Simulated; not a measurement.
**BeI5: a closer look at a trial structure**

Aim: for this structure of BeI5, compute bands, density of states and charges.

Method: DFT PBE, scalar-relativistic, plane waves, PAW.

1 further run of the same task is left out (it didn't finish).

### Step 1. The starting structure

The structure is cubic, space group F-43m (No. 216). The conventional cell has a = 9.638 Å, b = 9.638 Å, c = 9.638 Å, α = 90.00°, β = 90.00°, γ = 90.00°. Around Be (site symmetry -43m) lie 16 I at 4.00 to 4.17 Å. I (site symmetry -43m) is surrounded by 12 I at 3.99 Å and 4 Be at 4.17 Å. Around I (site symmetry 3m) lie 9 I at 3.40 to 3.99 Å and 3 Be at 4.00 Å.

Coordinates:

```
CELL_PARAMETERS angstrom
0.00000 4.81891 4.81891
4.81891 0.00000 4.81891
4.81891 4.81891 0.00000
ATOMIC_POSITIONS crystal
Be 0.00000 0.00000 0.00000
I 0.75000 0.75000 0.75000
I 0.37541 0.37541 0.87377
I 0.37541 0.87377 0.37541
I 0.37541 0.37541 0.37541
I 0.87377 0.37541 0.37541
```

It is the end of an earlier relaxation with the same method, from a database cell with other species swapped in; it needn't be the stable form of this composition. At a tolerance of 0.05 Å it has space group F-43m (No. 216); it has 37.30 Å³/atom, an uncorrected energy of +0.93 eV/atom over the elements.

### Step 2. Electronic structure at the relaxed geometry

input.yaml reads:

```yaml
crystal:
  lattice:
    - [0.0, 4.818913912, 4.818913912]
    - [4.818913912, 0.0, 4.818913912]
    - [4.818913912, 4.818913912, 0.0]
  atoms:
    - { symbol: Be, position: [0.0, 0.0, 0.0] }
    - { symbol: I, position: [0.75, 0.75, 0.75] }
    - { symbol: I, position: [0.3754093995, 0.3754093995, 0.8737718016] }
    - { symbol: I, position: [0.3754093995, 0.8737718016, 0.3754093995] }
    - { symbol: I, position: [0.3754093995, 0.3754093995, 0.3754093995] }
    - { symbol: I, position: [0.8737718016, 0.3754093995, 0.3754093995] }
basis:
  ecutwfc: 420
kpoints:
  mp_grid: { grid: [8, 8, 8] }
  band_path:
    path:
      - [[0.0, 0.0, 0.0], [-0.5, -0.5, 0.0], [-0.375, -0.375, 0.25]]
      - [[-0.375, 0.0, 0.375], [0.0, 0.0, 0.0], [0.0, 0.0, 0.5], [-0.5, -0.25, 0.25], [-0.5, -0.5, 0.0]]
    npoints: 14
hamiltonian:
  xc: pbe
scf:
  occupations: { method: gaussian, width: 0.1 }
  n_extra_bands: 15
output:
  forces: true
  stress: true
  eigenvalues: true
  populations: true
  dos: { projected: true, de: 0.02, nscf_kmesh: { grid: [10, 10, 10] } }
  bader: true
  write_density: true
  write_potential: true
  elf: true
  volumetric_format: npy
```

The run is started by

```console
dft run input.yaml --threads 1 --pin off --max-ram 2048MiB --backend cpu --events-out ev --progress --plain --runs-dir out
```

The log of the run:

```text
Warning: RAYON_NUM_THREADS=1 ignored (pool sized by the plan → 1); use --threads N
scf.n_extra_bands = 15 over 44 filled bands (N_el = 87.0): the run solves 59 bands
Engine: dft, x86_64-unknown-linux-gnu
Pseudopotentials: kind: paw
Pseudopotential: Be, paw, valence charge 2, recommended cutoff 420 eV (normal), Be.paw
Pseudopotential: I, paw, valence charge 17, recommended cutoff 420 eV (normal), I.paw
Functional definition: PBE
  parameter kappa = 0.804
  parameter beta = 0.06672455060314922
  exchange = pbe_x(kappa = kappa, mu = beta*pi^2/3)
  correlation = pbe_c(beta = beta)
Crystal: 6 atoms, lattice volume = 223.809 Å³
Basis set: ecut = 420 eV, 4381 PW (Γ), exchange–correlation on 96×96×96 points (8 copies of the dense FFT grid, shifted against one another)
Bands: 59, of which v1, the nominal top of the filled ones, is band 44 counted from 1 (43 counted from 0)
Symmetry: 24 space group operations
Space group: F-43m (ITA 216), of the structure as read, at distance tolerance 6.1e-5 Å
k-points: 29 of 512 (time reversal used)
Non-local potential: Be, projectors of the file, l = 0: 2, l = 1: 2, l = 2: 1
Non-local potential: I, projectors of the file, l = 0: 2, l = 1: 2, l = 2: 2, l = 3: 2
PAW form: soft (Blöchl's): semilocal exchange-correlation on the pseudo side does not see the compensation charge
PAW one-centre angular grid: Be, 110 points (default); XC on 64 Gauss nodes
PAW one-centre angular grid: I, 590 points (default); XC on 64 Gauss nodes
Initial density: superposition of atomic densities (neutral atoms: chi_scale 0, normalization atom), corrected by the library's trained network
Initial wavefunctions: pseudopotential atomic-orbital guess
Functional: x = pbe(κ = 0.804, μ = 0.2195149727645171), c = pbe(β = 0.06672455060314922)
SCF iter   1: F=—  HF=-37651.832420 eV  |F-HF|=—  |Δ(HF+E_count)|=         —  Δρ=6.30e-3  dr2=4.22e-1  ethr=1.77e-3  ⟨swp⟩=11.8  Hψ=9122  notcnv=0  defer=70
preconditioner: auto → Kerker (q_TF=auto, 2.331 Å⁻¹)  [metal: Δε(μ)=0.021 eV  Ē_g=10.271 eV  σ=0.100 eV  W_gap=0.12  n_scr=58 (ndim 8)  ℏωp=15.1 eV  f_vac=0.000  D(μ)=9.27/eV (n_scr^D=64)]
SCF iter   2: F=—  HF=-37651.799387 eV  |F-HF|=—  |Δ(HF+E_count)|=   3.30e-2  Δρ=3.78e-3  dr2=1.56e-1  ethr=4.85e-4  ⟨swp⟩=1.2  Hψ=1978  notcnv=0  defer=99
SCF iter   3: F=—  HF=-37651.785091 eV  |F-HF|=—  |Δ(HF+E_count)|=   1.43e-2  Δρ=1.19e-3  dr2=1.28e-2  ethr=1.80e-4  ⟨swp⟩=2.0  Hψ=1598  notcnv=0  defer=99
SCF iter   4: F=—  HF=-37651.784526 eV  |F-HF|=—  |Δ(HF+E_count)|=   5.64e-4  Δρ=1.83e-4  dr2=9.90e-5  ethr=1.47e-5  ⟨swp⟩=2.0  Hψ=1489  notcnv=0  defer=99
SCF iter   5: F=—  HF=-37651.784570 eV  |F-HF|=—  |Δ(HF+E_count)|=   4.36e-5  Δρ=7.10e-5  dr2=2.85e-5  ethr=1.14e-7  ⟨swp⟩=2.5  Hψ=2001  notcnv=0  defer=102
SCF iter   6: F=—  HF=-37651.784581 eV  |F-HF|=—  |Δ(HF+E_count)|=   1.12e-5  Δρ=3.92e-5  dr2=1.77e-5  ethr=3.27e-8  ⟨swp⟩=2.1  Hψ=1820  notcnv=0  defer=117
SCF iter   7: F=—  HF=-37651.784581 eV  |F-HF|=—  |Δ(HF+E_count)|=   4.92e-7  Δρ=1.22e-5  dr2=1.50e-6  ethr=2.03e-8  ⟨swp⟩=1.8  Hψ=1457  notcnv=0  defer=117
SCF iter   8: F=—  HF=-37651.784581 eV  |F-HF|=—  |Δ(HF+E_count)|=   7.37e-8  Δρ=6.76e-6  dr2=3.68e-7  ethr=1.72e-9  ⟨swp⟩=2.0  Hψ=2105  notcnv=0  defer=117
SCF iter   9: F=-37651.784581 eV  HF=-37651.784581 eV  |F-HF|=1.69e-8  |Δ(HF+E_count)|=   2.29e-8  Δρ=2.05e-6  dr2=2.92e-8  ethr=1.15e-10  ⟨swp⟩=19.0  Hψ=12721  notcnv=0
SCF 1 converged in 9 iterations: F = -37651.784581 eV  dr2 = 2.92e-8
NSCF: frozen V_eff on 86 k-points
NSCF: frozen V_eff on 47 k-points
SCF converged after 9 iterations
Free energy (F): -37651.784581 eV
Harris-Foulkes:  -37651.784581 eV  (|F-HF|=1.69e-8)
Internal energy: -37651.726734 eV  (E = F + TS)
E sigma→0 (E₀):  -37651.755657 eV
Entropy (-TS):   -0.057847 eV (-9.641 meV/atom)
Fermi energy:    5.233804 eV
--- Per-component energies (eV) ---
  E_band       = -1956.930412
  E_kinetic    = 950.795072
  E_local      = -10754.083425  (includes V_loc(G=0)·N_el)
  E_nonlocal   = -454.978165
  E_hartree    = 5510.874927
  E_xc         = -652.946680
  E_vxc        = -654.148992  (∫ρ·V_xc dr)
  E_paw        = -24130.462760  (= ΣΔE_a)
  E_vpaw       = -2066.256783  (= ΣTr[D̂ρ^β])
  E_aug_tail   = -0.000063  (compensation charges beyond the density's cutoff)
  E_ewald      = -8120.925640
  E_smearing   = -0.057847  (= −TS)
  E_closure    = 0.000000  (closes the sum)
  Σ components = -37651.784581   (vs F -37651.784581, Δ=0.00e0)
--- Forces (eV/Å), atoms counted from 1 ---
  atom   1  Be    -0.00000000     0.00000000    -0.00000000
  atom   2  I     -0.00000000     0.00000000    -0.00000000
  atom   3  I      0.00723270     0.00723270    -0.00723270
  atom   4  I      0.00723270    -0.00723270     0.00723270
  atom   5  I     -0.00723270    -0.00723270    -0.00723270
  atom   6  I     -0.00723270     0.00723270     0.00723270
  max |Σ_I F_I| component: 2.08e-17 eV/Å
--- Stress (GPa, compression-positive) ---
        0.038399      -0.000000       0.000000
        0.000000       0.038399      -0.000000
        0.000000      -0.000000       0.038399
  P = ⅓ Tr σ = 0.0384 GPa (0.384 kbar)
--- Band table (eV; the first three rows and the last of 29) ---
  k-point 0: bands = ["-39.9502", "-39.9397", "-39.9397", "-39.9397", "-39.8940", "-39.8940", "-39.8921", "-39.8921", "-39.8921", "-39.8815", "-39.8815", "-39.8815", "-39.7374", "-39.7374", "-39.7374", "-39.7367", "-39.7367", "-39.7344", "-39.7344", "-39.7344", "-38.3518", "-38.3518", "-38.3514", "-38.3514", "-38.3514", "-8.4026", "-6.6223", "-6.6223", "-6.6223", "-5.6634", "-0.5427", "1.3551", "1.3551", "1.3551", "2.4481", "2.4481", "4.3369", "4.3369", "4.3369", "4.3634", "5.3506", "5.3506", "5.3506", "5.9644", "5.9644", "5.9644", "8.4854", "8.4854", "8.4854", "10.7237", "11.7482", "11.7482", "11.7482", "12.7812", "12.7812", "13.3653", "13.8604", "13.8604", "13.8604"]
  k-point 1: bands = ["-39.9499", "-39.9400", "-39.9397", "-39.9397", "-39.8938", "-39.8938", "-39.8922", "-39.8919", "-39.8919", "-39.8819", "-39.8819", "-39.8815", "-39.7374", "-39.7374", "-39.7374", "-39.7366", "-39.7366", "-39.7345", "-39.7345", "-39.7344", "-38.3518", "-38.3518", "-38.3514", "-38.3514", "-38.3514", "-8.3641", "-6.6993", "-6.6249", "-6.6249", "-5.6691", "-0.4133", "1.4047", "1.4139", "1.4139", "2.4376", "2.4376", "4.0763", "4.4033", "4.4033", "4.6396", "5.1776", "5.1776", "5.3532", "5.7070", "5.9355", "5.9355", "8.2982", "8.4854", "8.4854", "10.9497", "11.9464", "11.9464", "11.9829", "12.9411", "12.9411", "13.4132", "13.5216", "13.5216", "13.7751"]
  k-point 2: bands = ["-39.9491", "-39.9407", "-39.9396", "-39.9396", "-39.8935", "-39.8935", "-39.8923", "-39.8911", "-39.8911", "-39.8830", "-39.8830", "-39.8815", "-39.7374", "-39.7372", "-39.7372", "-39.7366", "-39.7366", "-39.7348", "-39.7348", "-39.7344", "-38.3518", "-38.3518", "-38.3514", "-38.3514", "-38.3514", "-8.2567", "-6.8969", "-6.6312", "-6.6312", "-5.6809", "-0.1001", "1.5474", "1.5474", "1.5789", "2.4777", "2.4777", "3.9581", "4.4098", "4.4098", "4.4370", "4.8460", "4.8460", "5.3594", "5.4269", "5.9149", "5.9149", "8.0275", "8.4995", "8.4995", "11.2927", "12.2991", "12.2991", "12.3249", "12.8718", "12.8718", "13.2096", "13.5754", "13.5754", "14.0561"]
  k-point 28: bands = ["-39.9451", "-39.9446", "-39.9394", "-39.9394", "-39.8931", "-39.8931", "-39.8903", "-39.8902", "-39.8873", "-39.8869", "-39.8844", "-39.8843", "-39.7372", "-39.7372", "-39.7365", "-39.7364", "-39.7359", "-39.7358", "-39.7351", "-39.7350", "-38.3518", "-38.3518", "-38.3514", "-38.3514", "-38.3514", "-7.6690", "-7.6271", "-6.6849", "-6.6627", "-5.7112", "1.3073", "1.3345", "1.7024", "2.3689", "2.9051", "2.9258", "3.0128", "3.1055", "4.2487", "4.4726", "4.8425", "4.9879", "5.0326", "5.0496", "5.1467", "5.2427", "8.1656", "8.5376", "8.6201", "12.0100", "12.3748", "12.3809", "12.4546", "12.7859", "12.8164", "13.1361", "13.5773", "14.1171", "14.1546"]
--- Löwdin populations: 6 sites ---
  site symbol       q [e]
     0     Be      1.5653
     1      I     17.3879
     2      I     16.9408
     3      I     16.9408
     4      I     16.9408
     5      I     16.9408
  spilling = 0.003262 (of n_electrons = 87.000000)
--- Bader charges: 6 sites ---
  site symbol  charge [e]  shift [e]
     0     Be      0.3887     0.0000
     1      I     -0.3446     0.0000
     2      I     -0.0110     0.0000
     3      I     -0.0110     0.0000
     4      I     -0.0110     0.0000
     5      I     -0.0110     0.0000
  estimated error of the sums over rays = 2.6e-4 e
```

Run time: 2.1 min. Hardware: 1 thread of AMD EPYC 7B13 (Zen 3), shared host; peak memory 0.94 GiB.

By site:

```csv
atom,Löwdin electrons,Bader charge (e),Bader volume (Å³)
Be1,1.57,+0.39,29.8
I2,17.39,-0.34,46.5
I3,16.94,-0.01,36.9
I4,16.94,-0.01,36.9
I5,16.94,-0.01,36.9
I6,16.94,-0.01,36.9
```

The Löwdin counts miss 0.28 of the 87 electrons, which the atomic orbitals do not span, so they are no charges.

From bands.tsv, the levels nearest the Fermi level at the path's corners, in eV from the Fermi level:

```
point  band 41  band 42  band 43  band 44  band 45  band 46  band 47  band 48
    Γ     0.12     0.12     0.12     0.73     0.73     0.73     3.25     3.25
    X    -0.56    -0.27    -0.27    -0.02     0.51     0.51     2.94     3.15
    U    -0.57    -0.33    -0.20    -0.13    -0.08     0.52     2.99     3.26
    K    -0.57    -0.33    -0.20    -0.13    -0.08     0.52     2.99     3.26
    Γ     0.12     0.12     0.12     0.73     0.73     0.73     3.25     3.25
    L    -0.26    -0.26    -0.12     0.13     0.67     0.67     2.97     3.33
    W    -0.39    -0.25    -0.20    -0.18    -0.09     0.01     2.93     3.30
    X    -0.56    -0.27    -0.27    -0.02     0.51     0.51     2.94     3.15
```

States per cell in windows of 1 eV, from dos.tsv and pdos.tsv (zero at the Fermi level):

```csv
from,to,total,Be 2s,I 5p
-5,-4,1.53,0.01,1.47
-4,-3,5.64,0.18,5.35
-3,-2,5.20,0.06,5.01
-2,-1,4.78,0.35,4.31
-1,0,9.51,1.01,8.35
0,1,4.87,0.36,4.41
1,2,0.00,0.00,0.00
2,3,1.51,0.00,0.02
3,4,4.49,0.00,0.11
4,5,0.00,0.00,0.00
5,6,0.13,0.00,0.00
```

Below -5 eV lie 60 or so more states.

Axes a, b and c in the maps are those of this run's conventional cell (a, b, c = 9.638, 9.638, 9.638 Å).

Density in a lattice plane of the grid's cell (edges 9.64 and 9.64 Å, at 0.125 of the third edge), which holds I.

Ten even steps from '0' (0.02 e/Å³) to '9' (15.22 e/Å³):
```
000000000100000000000000
000000005950000000000000
000000004950000000000000
000000000100000000000000
000000000000000000000000
000100000000000000000000
005940000000000000000000
005950000000000000000000
000100000000000000000000
000000000000000000000000
000000000000000000000100
000000000000000000005950
000000000000000000004950
000000000000000000000100
000000000000000000000000
000000000000000100000000
000000000000005940000000
000000000000005950000000
000000000000000100000000
000000000000000000000000
```
Columns run along the first of these edges and rows up along the second, over one cell in 24 and 20 even steps from the bottom left corner. Atoms in the plane (fractional): I at (0.12, 0.62), I at (0.62, 0.12), I at (0.38, 0.88), I at (0.88, 0.38).

ELF in the same plane.

Ten even steps from '0' (0.03) to '9' (0.84):
```
862003887667511221000047
310004873237730000121012
000003773237830025775200
013311577678810268887400
388874247888300488888400
887677511331000478886201
873237730000000257752003
773237840001321012100003
576678830036874000012211
247887300159995100378874
511221000047862003887667
730000121012310004873237
830025775200000003773237
810268887400013311577678
300488888400388874247888
000478886201887677511331
000257752003873237730000
321012100003773237840001
874000012211576678830036
995100378874247887300159
```
Columns run along the first of these edges and rows up along the second, over one cell in 24 and 20 even steps from the bottom left corner. Atoms in the plane (fractional): I at (0.12, 0.62), I at (0.62, 0.12), I at (0.38, 0.88), I at (0.88, 0.38).

Both are smooth fields of the valence electrons: close to the nuclei they are not physical.

Outside the cores ELF peaks at 0.98 in the shell around Be, 0.7 Å from Be; 0.77 beside I, off the lines to its neighbours, 1.3 Å from I.

### Step 3. What came out

| quantity | value |
| --- | --- |
| gap | none (metal) |
| states at the Fermi level | 11.27 per eV per cell |
| Bader charges | Be +0.39, I -0.34 to -0.01 e |

**Reading.** It comes out metallic. Of the projected weight within 0.25 eV of the Fermi level, the largest part is I 5p (76 %). Charge transfer between the atoms is small (Bader charges up to 0.4 e). These runs have no spin-orbit coupling; with I it would split and shift bands. Spin polarisation is off in the runs that give these values; a magnetic solution could lie lower.
